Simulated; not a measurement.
# SnO2: a test of stability by relaxation

The task, for SnO2: disturb the structure and relax it again.

Method: DFT LDA, scalar-relativistic, plane waves, PAW.

1 further run of the same task is left out (set aside as unsound or not needed).

**1. The structure to begin with**

It takes space group Pbcn (No. 60, orthorhombic). Conventional cell: a = 4.703 Å, b = 5.695 Å, c = 5.204 Å, α = 90.00°, β = 90.00°, γ = 90.00°. Sn (site symmetry 2) is surrounded by 6 O at 2.02 to 2.10 Å. Around O (site symmetry 1) lie 3 Sn at 2.02 to 2.10 Å.

Coordinates:

```cif
data_structure
_symmetry_space_group_name_H-M 'P 1'
_symmetry_Int_Tables_number 1
_cell_length_a 4.7035
_cell_length_b 5.6952
_cell_length_c 5.2043
_cell_angle_alpha 90.000
_cell_angle_beta 90.000
_cell_angle_gamma 90.000
_cell_volume 139.41
loop_
_atom_site_label
_atom_site_type_symbol
_atom_site_fract_x
_atom_site_fract_y
_atom_site_fract_z
_atom_site_occupancy
Sn1 Sn 0.50000 0.66732 0.75000 1
Sn2 Sn 0.00000 0.83268 0.25000 1
Sn3 Sn 0.50000 0.33268 0.25000 1
Sn4 Sn 0.00000 0.16732 0.75000 1
O1 O 0.73102 0.60491 0.07763 1
O2 O 0.23102 0.89509 0.92237 1
O3 O 0.76898 0.89509 0.57763 1
O4 O 0.26898 0.60491 0.42237 1
O5 O 0.73102 0.39509 0.57763 1
O6 O 0.23102 0.10491 0.42237 1
O7 O 0.76898 0.10491 0.07763 1
O8 O 0.26898 0.39509 0.92237 1
```

It goes back to an entry of the Materials Project, which need not be the stable form.

It is the result of an earlier relaxation at this level (volume 11.62 Å³/atom; gap on the mesh: 1.50 eV).

**2. The undisturbed cell**

input.yaml reads:

```yaml
crystal:
  lattice:
    - [4.7034523101, 0.0, 0.0]
    - [0.0, 5.6951729255, 0.0]
    - [0.0, 0.0, 5.204329571]
  atoms:
    - { symbol: Sn, position: [0.5, 0.6673206246, 0.75] }
    - { symbol: Sn, position: [0.0, 0.8326793754, 0.25] }
    - { symbol: Sn, position: [0.5, 0.3326793754, 0.25] }
    - { symbol: Sn, position: [0.0, 0.1673206246, 0.75] }
    - { symbol: O, position: [0.731020714, 0.6049099315, 0.0776301523] }
    - { symbol: O, position: [0.231020714, 0.8950900685, 0.9223698477] }
    - { symbol: O, position: [0.768979286, 0.8950900685, 0.5776301523] }
    - { symbol: O, position: [0.268979286, 0.6049099315, 0.4223698477] }
    - { symbol: O, position: [0.731020714, 0.3950900685, 0.5776301523] }
    - { symbol: O, position: [0.231020714, 0.1049099315, 0.4223698477] }
    - { symbol: O, position: [0.768979286, 0.1049099315, 0.0776301523] }
    - { symbol: O, position: [0.268979286, 0.3950900685, 0.9223698477] }
basis:
  ecutwfc: 420
kpoints:
  mp_grid: { grid: [6, 4, 4] }
hamiltonian:
  xc: lda
scf:
  occupations: { method: gaussian, width: 0.05 }
output:
  forces: true
  stress: true
  eigenvalues: true
```

Launch:

```
$ dft run input.yaml --threads 2 --pin off --max-ram 5120MiB --backend cpu --events-out ev --progress --plain --runs-dir out
```

Standard output (excerpt; [...] marks lines left out):

```text
Warning: RAYON_NUM_THREADS=2 ignored (pool sized by the plan → 2); use --threads N
[...]
Pseudopotentials: kind: paw
Pseudopotential: Sn, paw, valence charge 14, recommended cutoff 420 eV (normal), Sn.paw
Pseudopotential: O, paw, valence charge 6, recommended cutoff 420 eV (normal), O.paw
Functional definition: SPW92
[...]
Crystal: 12 atoms, lattice volume = 139.408 Å³
Basis set: ecut = 420 eV, 2709 PW (Γ)
Bands: 64, of which v1, the nominal top of the filled ones, is band 52 counted from 1 (51 counted from 0)
Symmetry: 8 space group operations
Space group: Pbcn (ITA 60), of the structure as read, at distance tolerance 5.2e-5 Å
k-points: 36 of 96
[...]
E sigma→0 (E₀):  -27960.580411 eV
Fermi energy:    9.990339 eV
[...]
--- Forces (eV/Å), atoms counted from 1 ---
  atom   1  Sn     0.00000000    -0.00139032     0.00000000
  atom   2  Sn     0.00000000     0.00139032     0.00000000
  atom   3  Sn     0.00000000     0.00139032     0.00000000
  atom   4  Sn    -0.00000000    -0.00139032    -0.00000000
  atom   5  O     -0.00081760    -0.00063370     0.00038410
  atom   6  O     -0.00081760     0.00063370    -0.00038410
  atom   7  O      0.00081760     0.00063370     0.00038410
  atom   8  O      0.00081760    -0.00063370    -0.00038410
[...]
--- Stress (GPa, compression-positive) ---
       -0.023613       0.000000       0.000000
        0.000000      -0.022649       0.000000
        0.000000       0.000000      -0.016038
  P = ⅓ Tr σ = -0.0208 GPa (-0.208 kbar)
--- Band table (eV; the first three rows and the last of 36) ---
[...]
```

Run time: 5.5 s. Hardware: 2 threads of Oxide Virtual Turin-like (Zen 5), shared host; peak memory 0.59 GiB.

Reference values: F = -27960.5804 eV; pressure -0.02 GPa; largest force 0.001 eV/Å; gap on the mesh 1.50 eV.

**3. Breaking the symmetry**

All atoms moved at random, sigma 0.1 Å a component, cell strained at random, sigma 0.01. Displacements in the unstrained cell, with the mean shift removed:

```
atom  ux (Å)  uy (Å)  uz (Å)
 Sn1  -0.095  -0.025  -0.039
 Sn2   0.101  -0.054   0.041
 Sn3  -0.046   0.044   0.000
 Sn4   0.069  -0.085   0.067
  O5  -0.095   0.097  -0.106
  O6   0.052  -0.119   0.015
  O7   0.012   0.001   0.093
  O8  -0.080  -0.009   0.174
  O9   0.030  -0.069  -0.175
 O10   0.001   0.060  -0.112
 O11   0.016  -0.100  -0.064
 O12   0.035   0.261   0.106
```

Strain (xx, yy, zz, yz, xz, xy; engineering shear): (0.0106, -0.0061, 0.0044, -0.0024, -0.0227, -0.0146).

**4. The disturbed cell, one point**

input.yaml reads:

```yaml
crystal:
  lattice:
    - [4.7531069426, -0.0344073559, -0.053303272]
    - [-0.0416621301, 5.660591346, -0.0068604756]
    - [-0.0589796125, -0.0062691996, 5.2274594194]
  atoms:
    - { symbol: Sn, position: [0.4798963642, 0.662848491, 0.7424638456] }
    - { symbol: Sn, position: [0.0214795195, 0.8231471033, 0.2578403935] }
    - { symbol: Sn, position: [0.490137088, 0.3403772247, 0.2499851622] }
    - { symbol: Sn, position: [0.0146730453, 0.1523875505, 0.7627843706] }
    - { symbol: O, position: [0.7107280705, 0.6218534461, 0.0573172936] }
    - { symbol: O, position: [0.2420895288, 0.8742178764, 0.9253240296] }
    - { symbol: O, position: [0.7715371079, 0.8953242328, 0.5954402363] }
    - { symbol: O, position: [0.2519822647, 0.6033539147, 0.4558963122] }
    - { symbol: O, position: [0.7374598974, 0.3828905474, 0.5440477385] }
    - { symbol: O, position: [0.2312687131, 0.1154013512, 0.4008092201] }
    - { symbol: O, position: [0.7724065028, 0.0873304845, 0.0653358554] }
    - { symbol: O, position: [0.2763418978, 0.4408677773, 0.9427555425] }
basis:
  ecutwfc: 420
kpoints:
  mp_grid: { grid: [6, 4, 4] }
hamiltonian:
  xc: lda
scf:
  occupations: { method: gaussian, width: 0.05 }
output:
  forces: true
  stress: true
  eigenvalues: true
```

Launch:

```
$ dft run input.yaml --threads 2 --pin off --max-ram 5120MiB --backend cpu --events-out ev --progress --plain --runs-dir out
```

Standard output (excerpt; [...] marks lines left out):

```text
Warning: RAYON_NUM_THREADS=2 ignored (pool sized by the plan → 2); use --threads N
[...]
[... 4 set-up lines as earlier in the session ...]
[...]
Crystal: 12 atoms, lattice volume = 140.621 Å³
Basis set: ecut = 420 eV, 2737 PW (Γ)
[...]
  atom   5  O      1.91145430    -0.53196969     2.45346018
  atom   6  O     -1.36925957     2.69337393     0.66577871
  atom   7  O      0.41477381    -0.68635346    -1.63088283
  atom   8  O     -0.96881548    -1.12710988    -3.07245270
[...]
--- Stress (GPa, compression-positive) ---
        4.053877       3.682149       7.178840
        3.682148       4.647461      -1.087211
        7.178840      -1.087210       7.126540
  P = ⅓ Tr σ = 5.2760 GPa (52.760 kbar)
--- Band table (eV; the first three rows and the last of 52) ---
[...]
```

Wall time 20 s (2 threads of Oxide Virtual Turin-like (Zen 5), shared host); peak memory 0.62 GiB.

(Part 1 of 3 ends here.)
